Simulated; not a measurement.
**Al: a two-dimensional strain map**

The task, for Al: map the energy over biaxial and axial strain.

Method: DFT PBEsol, scalar-relativistic, plane waves, PAW.

**1. Starting point**

The structure is cubic, space group Im-3m (No. 229). Conventional cell: a = 3.182 Å, b = 3.182 Å, c = 3.182 Å, α = 90.00°, β = 90.00°, γ = 90.00°. Around Al (site symmetry m-3m) lie 8 Al at 2.76 Å.

Coordinates:

```
CELL_PARAMETERS angstrom
-1.59122 1.59122 1.59122
1.59122 -1.59122 1.59122
1.59122 1.59122 -1.59122
ATOMIC_POSITIONS crystal
Al 0.00000 0.00000 0.00000
```

It goes back to an entry of the Materials Project, which need not be the stable form.

The cell is taken as given, not relaxed at this level.

**2. The reference cell**

The reference gives a free energy of -524.4488 eV, pressure 2.21 GPa, largest force 0.000 eV/Å and gap on the mesh none (metal). It was computed beforehand with the settings of the runs below.

**3. Next: a two-dimensional strain map**

The cell is strained by p along both x and y and by q along z, with fractional coordinates fixed.

**4. p = -0.050, q = -0.050**

input.yaml reads:

```yaml
crystal:
  lattice:
    - [-1.5116577555, 1.5116577555, 1.5116577555]
    - [1.5116577555, -1.5116577555, 1.5116577555]
    - [1.5116577555, 1.5116577555, -1.5116577555]
  atoms:
    - { symbol: Al, position: [0.0, 0.0, 0.0] }
basis:
  ecutwfc: 420
kpoints:
  mp_grid: { grid: [20, 20, 20] }
hamiltonian:
  xc: pbesol
scf:
  occupations: { method: gaussian, width: 0.15 }
output:
  forces: true
  stress: true
  eigenvalues: true
```

Run with:

```sh
dft run input.yaml --threads 1 --pin off --max-ram 2560MiB --backend cpu --events-out ev --progress --plain --runs-dir out
```

Output, cut to the lines that bear on the results:

```text
Warning: RAYON_NUM_THREADS=1 ignored (pool sized by the plan → 1); use --threads N
[...]
Pseudopotentials: kind: paw
Pseudopotential: Al, paw, valence charge 3, recommended cutoff 420 eV (normal), Al.paw
Functional definition: PBEsol
[...]
Crystal: 1 atoms, lattice volume = 13.817 Å³
Basis set: ecut = 420 eV, 249 PW (Γ), exchange–correlation on 36×36×36 points (8 copies of the dense FFT grid, shifted against one another)
Bands: 6, of which v1, the nominal top of the filled ones, is band 2 counted from 1 (1 counted from 0)
Symmetry: 48 space group operations
Space group: Im-3m (ITA 229), of the structure as read, at distance tolerance 2.4e-5 Å
k-points: 256 of 8000
[...]
SCF iter   6: F=-524.307392 eV  HF=-524.307392 eV  |F-HF|=1.14e-13  |Δ(HF+E_count)|=  1.14e-13  Δρ=5.38e-9  dr2=1.56e-15  ethr=1.00e-12  ⟨swp⟩=2.0  Hψ=5138  notcnv=0
[...]
SCF converged after 6 iterations
Free energy (F): -524.307392 eV
[...]
E sigma→0 (E₀):  -524.304626 eV
Entropy (-TS):   -0.005532 eV (-5.532 meV/atom)
Fermi energy:    9.873133 eV
[...]
--- Forces (eV/Å), atoms counted from 1 ---
  atom   1  Al     0.00000000    -0.00000000    -0.00000000
[...]
--- Stress (GPa, compression-positive) ---
       19.627247       0.000000       0.000000
       -0.000000      19.627247      -0.000000
        0.000000       0.000000      19.627247
  P = ⅓ Tr σ = 19.6272 GPa (196.272 kbar)
--- Band table (eV; the first three rows and the last of 256) ---
  k-point 0: bands = ["-2.5422", "24.1059", "24.1059", "24.1059", "27.3494", "27.3494"]
[...]
```

Wall time 3.7 s (1 thread of Intel Xeon at 2.50GHz (Skylake/Cascade Lake), shared host); peak memory 0.3 GiB.

**5. p = -0.050, q = 0.000**

Changes to input.yaml since step 4:

```diff
@@ -2,5 +2,5 @@
   lattice:
-    - [-1.5116577555, 1.5116577555, 1.5116577555]
-    - [1.5116577555, -1.5116577555, 1.5116577555]
-    - [1.5116577555, 1.5116577555, -1.5116577555]
+    - [-1.5116577555, 1.5116577555, 1.59121869]
+    - [1.5116577555, -1.5116577555, 1.59121869]
+    - [1.5116577555, 1.5116577555, -1.59121869]
   atoms:
```

Run with:

```sh
dft run input.yaml --threads 1 --pin off --max-ram 2560MiB --backend cpu --events-out ev --progress --plain --runs-dir out
```

Output, cut to the lines that bear on the results:

```text
Warning: RAYON_NUM_THREADS=1 ignored (pool sized by the plan → 1); use --threads N
[...]
Pseudopotentials: kind: paw
Pseudopotential: Al, paw, valence charge 3, recommended cutoff 420 eV (normal), Al.paw
Functional definition: PBEsol
[...]
Crystal: 1 atoms, lattice volume = 14.544 Å³
Basis set: ecut = 420 eV, 289 PW (Γ), exchange–correlation on 36×36×36 points (8 copies of the dense FFT grid, shifted against one another)
[...]
Entropy (-TS):   -0.004399 eV (-4.399 meV/atom)
Fermi energy:    9.268949 eV
[...]
--- Forces (eV/Å), atoms counted from 1 ---
  atom   1  Al     0.00000000     0.00000000     0.00000000
[...]
--- Stress (GPa, compression-positive) ---
       11.615180       0.000000       0.000000
        0.000000      11.615180       0.000000
        0.000000       0.000000      14.527543
  P = ⅓ Tr σ = 12.5860 GPa (125.860 kbar)
--- Band table (eV; the first three rows and the last of 641) ---
  k-point 0: bands = ["-2.7590", "22.7977", "22.7977", "24.0541", "25.5070", "25.6804"]
[...]
```

Run time: 8.3 s. Hardware: 1 thread of Intel Xeon at 2.50GHz (Skylake/Cascade Lake), shared host; peak memory 0.37 GiB.

**6. Point p = -0.050, q = 0.050**

Changes to input.yaml since step 5:

```diff
@@ -2,5 +2,5 @@
   lattice:
-    - [-1.5116577555, 1.5116577555, 1.59121869]
-    - [1.5116577555, -1.5116577555, 1.59121869]
-    - [1.5116577555, 1.5116577555, -1.59121869]
+    - [-1.5116577555, 1.5116577555, 1.6707796245]
+    - [1.5116577555, -1.5116577555, 1.6707796245]
+    - [1.5116577555, 1.5116577555, -1.6707796245]
   atoms:
```

Run with:

```sh
dft run input.yaml --threads 1 --pin off --max-ram 2560MiB --backend cpu --events-out ev --progress --plain --runs-dir out
```

Output, cut to the lines that bear on the results:

```text
Warning: RAYON_NUM_THREADS=1 ignored (pool sized by the plan → 1); use --threads N
[...]
Pseudopotentials: kind: paw
Pseudopotential: Al, paw, valence charge 3, recommended cutoff 420 eV (normal), Al.paw
Functional definition: PBEsol
[...]
Crystal: 1 atoms, lattice volume = 15.272 Å³
Basis set: ecut = 420 eV, 305 PW (Γ), exchange–correlation on 40×40×40 points (8 copies of the dense FFT grid, shifted against one another)
[...]
Entropy (-TS):   -0.004227 eV (-4.227 meV/atom)
Fermi energy:    8.699890 eV
[...]
--- Forces (eV/Å), atoms counted from 1 ---
  atom   1  Al     0.00000000     0.00000000     0.00000000
[...]
--- Stress (GPa, compression-positive) ---
        5.420722       0.000000      -0.000000
        0.000000       5.420722      -0.000000
        0.000000       0.000000      10.224690
  P = ⅓ Tr σ = 7.0220 GPa (70.220 kbar)
--- Band table (eV; the first three rows and the last of 641) ---
  k-point 0: bands = ["-2.9529", "21.6980", "21.6980", "23.9562", "24.0094", "24.1175"]
[...]
```

It took 8.9 s on 1 thread of Intel Xeon at 2.50GHz (Skylake/Cascade Lake), shared host; peak memory 0.37 GiB.

**7. At p = 0.000, q = -0.050**

Changes to input.yaml since step 6:

```diff
@@ -2,5 +2,5 @@
   lattice:
-    - [-1.5116577555, 1.5116577555, 1.6707796245]
-    - [1.5116577555, -1.5116577555, 1.6707796245]
-    - [1.5116577555, 1.5116577555, -1.6707796245]
+    - [-1.59121869, 1.59121869, 1.5116577555]
+    - [1.59121869, -1.59121869, 1.5116577555]
+    - [1.59121869, 1.59121869, -1.5116577555]
   atoms:
```

Run with:

```sh
dft run input.yaml --threads 1 --pin off --max-ram 2560MiB --backend cpu --events-out ev --progress --plain --runs-dir out
```

Output, cut to the lines that bear on the results:

```text
[...]
SCF converged after 6 iterations
Free energy (F): -524.430430 eV
[...]
E sigma→0 (E₀):  -524.428312 eV
Entropy (-TS):   -0.004235 eV (-4.235 meV/atom)
Fermi energy:    8.696086 eV
[...]
--- Forces (eV/Å), atoms counted from 1 ---
  atom   1  Al    -0.00000000     0.00000000    -0.00000000
[...]
--- Stress (GPa, compression-positive) ---
        7.518552       0.000000       0.000000
        0.000000       7.518552      -0.000000
        0.000000       0.000000       5.553431
  P = ⅓ Tr σ = 6.8635 GPa (68.635 kbar)
--- Band table (eV; the first three rows and the last of 641) ---
  k-point 0: bands = ["-2.9619", "21.4697", "22.7428", "22.7428", "24.1281", "24.1281"]
[...]
```

Run time: 7.9 s. Hardware: 1 thread of Intel Xeon at 2.50GHz (Skylake/Cascade Lake), shared host; peak memory 0.37 GiB.

**8. Point p = 0.000, q = 0.050**

Changes to input.yaml since step 7:

```diff
@@ -2,5 +2,5 @@
   lattice:
-    - [-1.59121869, 1.59121869, 1.5116577555]
-    - [1.59121869, -1.59121869, 1.5116577555]
-    - [1.59121869, 1.59121869, -1.5116577555]
+    - [-1.59121869, 1.59121869, 1.6707796245]
+    - [1.59121869, -1.59121869, 1.6707796245]
+    - [1.59121869, 1.59121869, -1.6707796245]
   atoms:
```

Run with:

```sh
dft run input.yaml --threads 1 --pin off --max-ram 2560MiB --backend cpu --events-out ev --progress --plain --runs-dir out
```

Output, cut to the lines that bear on the results:

```text
[...]
SCF converged after 6 iterations
Free energy (F): -524.453924 eV
[...]
E sigma→0 (E₀):  -524.451187 eV
Entropy (-TS):   -0.005473 eV (-5.473 meV/atom)
Fermi energy:    7.603846 eV
[...]
--- Forces (eV/Å), atoms counted from 1 ---
  atom   1  Al     0.00000000     0.00000000     0.00000000
[...]
--- Stress (GPa, compression-positive) ---
       -2.201996       0.000000       0.000000
        0.000000      -2.201996      -0.000000
       -0.000000       0.000000      -0.000807
  P = ⅓ Tr σ = -1.4683 GPa (-14.683 kbar)
--- Band table (eV; the first three rows and the last of 641) ---
  k-point 0: bands = ["-3.3218", "20.2922", "20.2922", "21.3661", "21.6387", "21.9909"]
[...]
```

Run time: 8.2 s. Hardware: 1 thread of Intel Xeon at 2.50GHz (Skylake/Cascade Lake), shared host; peak memory 0.37 GiB.

**9. Point p = 0.050, q = -0.050**

Changes to input.yaml since step 8:

```diff
@@ -2,5 +2,5 @@
   lattice:
-    - [-1.59121869, 1.59121869, 1.6707796245]
-    - [1.59121869, -1.59121869, 1.6707796245]
-    - [1.59121869, 1.59121869, -1.6707796245]
+    - [-1.6707796245, 1.6707796245, 1.5116577555]
+    - [1.6707796245, -1.6707796245, 1.5116577555]
+    - [1.6707796245, 1.6707796245, -1.5116577555]
   atoms:
```

Run with:

```sh
dft run input.yaml --threads 1 --pin off --max-ram 2560MiB --backend cpu --events-out ev --progress --plain --runs-dir out
```

Output, cut to the lines that bear on the results:

```text
[...]
SCF converged after 6 iterations
Free energy (F): -524.461148 eV
[...]
E sigma→0 (E₀):  -524.458708 eV
Entropy (-TS):   -0.004880 eV (-4.880 meV/atom)
Fermi energy:    7.627000 eV
[...]
--- Forces (eV/Å), atoms counted from 1 ---
  atom   1  Al    -0.00000000     0.00000000     0.00000000
[...]
--- Stress (GPa, compression-positive) ---
       -0.443512      -0.000000       0.000000
       -0.000000      -0.443512      -0.000000
       -0.000000       0.000000      -3.123323
  P = ⅓ Tr σ = -1.3368 GPa (-13.368 kbar)
--- Band table (eV; the first three rows and the last of 641) ---
  k-point 0: bands = ["-3.3158", "19.2138", "21.2244", "21.2244", "21.5877", "21.5877"]
[...]
```

Run time: 7.4 s. Hardware: 1 thread of Intel Xeon at 2.50GHz (Skylake/Cascade Lake), shared host; peak memory 0.38 GiB.

**10. Point p = 0.050, q = 0.000**

Changes to input.yaml since step 9:

```diff
@@ -2,5 +2,5 @@
   lattice:
-    - [-1.6707796245, 1.6707796245, 1.5116577555]
-    - [1.6707796245, -1.6707796245, 1.5116577555]
-    - [1.6707796245, 1.6707796245, -1.5116577555]
+    - [-1.6707796245, 1.6707796245, 1.59121869]
+    - [1.6707796245, -1.6707796245, 1.59121869]
+    - [1.6707796245, 1.6707796245, -1.59121869]
   atoms:
```

Run with:

```sh
dft run input.yaml --threads 1 --pin off --max-ram 2560MiB --backend cpu --events-out ev --progress --plain --runs-dir out
```

Output, cut to the lines that bear on the results:

```text
[...]
SCF converged after 6 iterations
Free energy (F): -524.437313 eV
[...]
E sigma→0 (E₀):  -524.434744 eV
Entropy (-TS):   -0.005138 eV (-5.138 meV/atom)
Fermi energy:    7.122911 eV
[...]
--- Forces (eV/Å), atoms counted from 1 ---
  atom   1  Al     0.00000000     0.00000000     0.00000000
[...]
--- Stress (GPa, compression-positive) ---
       -3.878709       0.000000      -0.000000
        0.000000      -3.878709       0.000000
        0.000000       0.000000      -5.501829
  P = ⅓ Tr σ = -4.4197 GPa (-44.197 kbar)
--- Band table (eV; the first three rows and the last of 641) ---
  k-point 0: bands = ["-3.4821", "19.1545", "20.2425", "20.2425", "20.5109", "20.5109"]
[...]
```

Run time: 8.9 s. Hardware: 1 thread of Intel Xeon at 2.50GHz (Skylake/Cascade Lake), shared host; peak memory 0.38 GiB.

**11. At p = 0.050, q = 0.050**

Changes to input.yaml since step 10:

```diff
@@ -2,5 +2,5 @@
   lattice:
-    - [-1.6707796245, 1.6707796245, 1.59121869]
-    - [1.6707796245, -1.6707796245, 1.59121869]
-    - [1.6707796245, 1.6707796245, -1.59121869]
+    - [-1.6707796245, 1.6707796245, 1.6707796245]
+    - [1.6707796245, -1.6707796245, 1.6707796245]
+    - [1.6707796245, 1.6707796245, -1.6707796245]
   atoms:
```

Run with:

```sh
dft run input.yaml --threads 1 --pin off --max-ram 2560MiB --backend cpu --events-out ev --progress --plain --runs-dir out
```

Output, cut to the lines that bear on the results:

```text
[...]
SCF converged after 6 iterations
Free energy (F): -524.404348 eV
[...]
E sigma→0 (E₀):  -524.402029 eV
Entropy (-TS):   -0.004639 eV (-4.639 meV/atom)
Fermi energy:    6.641555 eV
[...]
--- Forces (eV/Å), atoms counted from 1 ---
  atom   1  Al    -0.00000000     0.00000000    -0.00000000
[...]
--- Stress (GPa, compression-positive) ---
       -6.617193      -0.000000       0.000000
        0.000000      -6.617193       0.000000
       -0.000000       0.000000      -6.617193
  P = ⅓ Tr σ = -6.6172 GPa (-66.172 kbar)
--- Band table (eV; the first three rows and the last of 256) ---
  k-point 0: bands = ["-3.6322", "19.1045", "19.1045", "19.1045", "19.6325", "19.6325"]
[...]
```

It took 4.2 s on 1 thread of Intel Xeon at 2.50GHz (Skylake/Cascade Lake), shared host; peak memory 0.31 GiB.

**12. At p = -0.050, q = -0.025**

Changes to input.yaml since step 11:

```diff
@@ -2,5 +2,5 @@
   lattice:
-    - [-1.6707796245, 1.6707796245, 1.6707796245]
-    - [1.6707796245, -1.6707796245, 1.6707796245]
-    - [1.6707796245, 1.6707796245, -1.6707796245]
+    - [-1.5116577555, 1.5116577555, 1.5514382228]
+    - [1.5116577555, -1.5116577555, 1.5514382228]
+    - [1.5116577555, 1.5116577555, -1.5514382228]
   atoms:
```

Run with:

```sh
dft run input.yaml --threads 1 --pin off --max-ram 2560MiB --backend cpu --events-out ev --progress --plain --runs-dir out
```

Output, cut to the lines that bear on the results:

```text
[...]
SCF converged after 6 iterations
Free energy (F): -524.349382 eV
[...]
E sigma→0 (E₀):  -524.346997 eV
Entropy (-TS):   -0.004770 eV (-4.770 meV/atom)
Fermi energy:    9.566614 eV
[...]
--- Forces (eV/Å), atoms counted from 1 ---
  atom   1  Al     0.00000000     0.00000000    -0.00000000
[...]
--- Stress (GPa, compression-positive) ---
       15.290375       0.000000      -0.000000
        0.000000      15.290375      -0.000000
        0.000000       0.000000      17.193739
  P = ⅓ Tr σ = 15.9248 GPa (159.248 kbar)
--- Band table (eV; the first three rows and the last of 641) ---
  k-point 0: bands = ["-2.6537", "23.4232", "23.4232", "24.0789", "26.3877", "26.5433"]
[...]
```

It took 7.3 s on 1 thread of Intel Xeon at 2.50GHz (Skylake/Cascade Lake), shared host; peak memory 0.36 GiB.

**13. At p = -0.050, q = 0.025**

Changes to input.yaml since step 12:

```diff
@@ -2,5 +2,5 @@
   lattice:
-    - [-1.5116577555, 1.5116577555, 1.5514382228]
-    - [1.5116577555, -1.5116577555, 1.5514382228]
-    - [1.5116577555, 1.5116577555, -1.5514382228]
+    - [-1.5116577555, 1.5116577555, 1.6309991572]
+    - [1.5116577555, -1.5116577555, 1.6309991572]
+    - [1.5116577555, 1.5116577555, -1.6309991572]
   atoms:
```

Run with:

```sh
dft run input.yaml --threads 1 --pin off --max-ram 2560MiB --backend cpu --events-out ev --progress --plain --runs-dir out
```

Output, cut to the lines that bear on the results:

```text
Warning: RAYON_NUM_THREADS=1 ignored (pool sized by the plan → 1); use --threads N
[...]
Pseudopotentials: kind: paw
Pseudopotential: Al, paw, valence charge 3, recommended cutoff 420 eV (normal), Al.paw
Functional definition: PBEsol
[...]
Crystal: 1 atoms, lattice volume = 14.908 Å³
Basis set: ecut = 420 eV, 289 PW (Γ), exchange–correlation on 36×36×36 points (8 copies of the dense FFT grid, shifted against one another)
[...]
Entropy (-TS):   -0.004202 eV (-4.202 meV/atom)
Fermi energy:    8.976283 eV
[...]
--- Forces (eV/Å), atoms counted from 1 ---
  atom   1  Al     0.00000000     0.00000000    -0.00000000
[...]
--- Stress (GPa, compression-positive) ---
        8.237928       0.000000       0.000000
        0.000000       8.237928       0.000000
        0.000000       0.000000      12.508206
  P = ⅓ Tr σ = 9.6614 GPa (96.614 kbar)
--- Band table (eV; the first three rows and the last of 641) ---
  k-point 0: bands = ["-2.8586", "22.2244", "22.2244", "24.0311", "24.6995", "24.8738"]
[...]
```

It took 7.8 s on 1 thread of Intel Xeon at 2.50GHz (Skylake/Cascade Lake), shared host; peak memory 0.36 GiB.

**14. Point p = -0.025, q = -0.050**

Changes to input.yaml since step 13:

```diff
@@ -2,5 +2,5 @@
   lattice:
-    - [-1.5116577555, 1.5116577555, 1.6309991572]
-    - [1.5116577555, -1.5116577555, 1.6309991572]
-    - [1.5116577555, 1.5116577555, -1.6309991572]
+    - [-1.5514382228, 1.5514382228, 1.5116577555]
+    - [1.5514382228, -1.5514382228, 1.5116577555]
+    - [1.5514382228, 1.5514382228, -1.5116577555]
   atoms:
```

Run with:

```sh
dft run input.yaml --threads 1 --pin off --max-ram 2560MiB --backend cpu --events-out ev --progress --plain --runs-dir out
```

Output, cut to the lines that bear on the results:

```text
[...]
SCF converged after 6 iterations
Free energy (F): -524.382384 eV
[...]
E sigma→0 (E₀):  -524.380013 eV
Entropy (-TS):   -0.004743 eV (-4.743 meV/atom)
Fermi energy:    9.258420 eV
[...]
--- Forces (eV/Å), atoms counted from 1 ---
  atom   1  Al     0.00000000     0.00000000     0.00000000
[...]
--- Stress (GPa, compression-positive) ---
       13.107821      -0.000000       0.000000
       -0.000000      13.107821       0.000000
        0.000000       0.000000      11.529567
  P = ⅓ Tr σ = 12.5817 GPa (125.817 kbar)
--- Band table (eV; the first three rows and the last of 641) ---
  k-point 0: bands = ["-2.7614", "22.7352", "23.3953", "23.3953", "25.7079", "25.7079"]
[...]
```

It took 7.5 s on 1 thread of Intel Xeon at 2.50GHz (Skylake/Cascade Lake), shared host; peak memory 0.36 GiB.

**15. At p = -0.025, q = 0.000**

Changes to input.yaml since step 14:

```diff
@@ -2,5 +2,5 @@
   lattice:
-    - [-1.5514382228, 1.5514382228, 1.5116577555]
-    - [1.5514382228, -1.5514382228, 1.5116577555]
-    - [1.5514382228, 1.5514382228, -1.5116577555]
+    - [-1.5514382228, 1.5514382228, 1.59121869]
+    - [1.5514382228, -1.5514382228, 1.59121869]
+    - [1.5514382228, 1.5514382228, -1.59121869]
   atoms:
```

Run with:

```sh
dft run input.yaml --threads 1 --pin off --max-ram 2560MiB --backend cpu --events-out ev --progress --plain --runs-dir out
```

Output, cut to the lines that bear on the results:

```text
[...]
SCF converged after 6 iterations
Free energy (F): -524.428139 eV
[...]
E sigma→0 (E₀):  -524.425612 eV
Entropy (-TS):   -0.005054 eV (-5.054 meV/atom)
Fermi energy:    8.685243 eV
[...]
--- Forces (eV/Å), atoms counted from 1 ---
  atom   1  Al    -0.00000000     0.00000000     0.00000000
[...]
--- Stress (GPa, compression-positive) ---
        6.341308      -0.000000       0.000000
       -0.000000       6.341308      -0.000000
        0.000000       0.000000       7.740044
  P = ⅓ Tr σ = 6.8076 GPa (68.076 kbar)
--- Band table (eV; the first three rows and the last of 641) ---
  k-point 0: bands = ["-2.9640", "22.0761", "22.0761", "22.6811", "24.2813", "24.5243"]
[...]
```

Wall time 7.4 s (1 thread of Intel Xeon at 2.50GHz (Skylake/Cascade Lake), shared host); peak memory 0.37 GiB.

**16. Point p = -0.025, q = 0.050**

Changes to input.yaml since step 15:

```diff
@@ -2,5 +2,5 @@
   lattice:
-    - [-1.5514382228, 1.5514382228, 1.59121869]
-    - [1.5514382228, -1.5514382228, 1.59121869]
-    - [1.5514382228, 1.5514382228, -1.59121869]
+    - [-1.5514382228, 1.5514382228, 1.6707796245]
+    - [1.5514382228, -1.5514382228, 1.6707796245]
+    - [1.5514382228, 1.5514382228, -1.6707796245]
   atoms:
```

Run with:

```sh
dft run input.yaml --threads 1 --pin off --max-ram 2560MiB --backend cpu --events-out ev --progress --plain --runs-dir out
```

Output, cut to the lines that bear on the results:

```text
Warning: RAYON_NUM_THREADS=1 ignored (pool sized by the plan → 1); use --threads N
[...]
Pseudopotentials: kind: paw
Pseudopotential: Al, paw, valence charge 3, recommended cutoff 420 eV (normal), Al.paw
Functional definition: PBEsol
[...]
Crystal: 1 atoms, lattice volume = 16.086 Å³
Basis set: ecut = 420 eV, 337 PW (Γ), exchange–correlation on 40×40×40 points (8 copies of the dense FFT grid, shifted against one another)
[...]
Entropy (-TS):   -0.004559 eV (-4.559 meV/atom)
Fermi energy:    8.135565 eV
[...]
--- Forces (eV/Å), atoms counted from 1 ---
  atom   1  Al     0.00000000     0.00000000     0.00000000
[...]
--- Stress (GPa, compression-positive) ---
        1.043708       0.000000       0.000000
        0.000000       1.043708       0.000000
        0.000000      -0.000000       4.700167
  P = ⅓ Tr σ = 2.2625 GPa (22.625 kbar)
--- Band table (eV; the first three rows and the last of 641) ---
  k-point 0: bands = ["-3.1456", "20.9648", "20.9648", "22.6350", "22.7547", "23.2277"]
[...]
```

Wall time 7.7 s (1 thread of Intel Xeon at 2.50GHz (Skylake/Cascade Lake), shared host); peak memory 0.37 GiB.

**17. At p = 0.000, q = -0.025**

Changes to input.yaml since step 16:

```diff
@@ -2,5 +2,5 @@
   lattice:
-    - [-1.5514382228, 1.5514382228, 1.6707796245]
-    - [1.5514382228, -1.5514382228, 1.6707796245]
-    - [1.5514382228, 1.5514382228, -1.6707796245]
+    - [-1.59121869, 1.59121869, 1.5514382228]
+    - [1.59121869, -1.59121869, 1.5514382228]
+    - [1.59121869, 1.59121869, -1.5514382228]
   atoms:
```

Run with:

```sh
dft run input.yaml --threads 1 --pin off --max-ram 2560MiB --backend cpu --events-out ev --progress --plain --runs-dir out
```

Output, cut to the lines that bear on the results:

```text
[...]
SCF converged after 6 iterations
Free energy (F): -524.441710 eV
[...]
E sigma→0 (E₀):  -524.439275 eV
Entropy (-TS):   -0.004870 eV (-4.870 meV/atom)
Fermi energy:    8.405412 eV
[...]
--- Forces (eV/Å), atoms counted from 1 ---
  atom   1  Al    -0.00000000     0.00000000     0.00000000
[...]
--- Stress (GPa, compression-positive) ---
        4.775364       0.000000       0.000000
        0.000000       4.775364       0.000000
       -0.000000       0.000000       3.518769
  P = ⅓ Tr σ = 4.3565 GPa (43.565 kbar)
--- Band table (eV; the first three rows and the last of 641) ---
  k-point 0: bands = ["-3.0593", "21.4405", "22.0496", "22.0496", "23.6662", "23.6662"]
[...]
```

Run time: 7.4 s. Hardware: 1 thread of Intel Xeon at 2.50GHz (Skylake/Cascade Lake), shared host; peak memory 0.37 GiB.

[end of part 1 of 2]
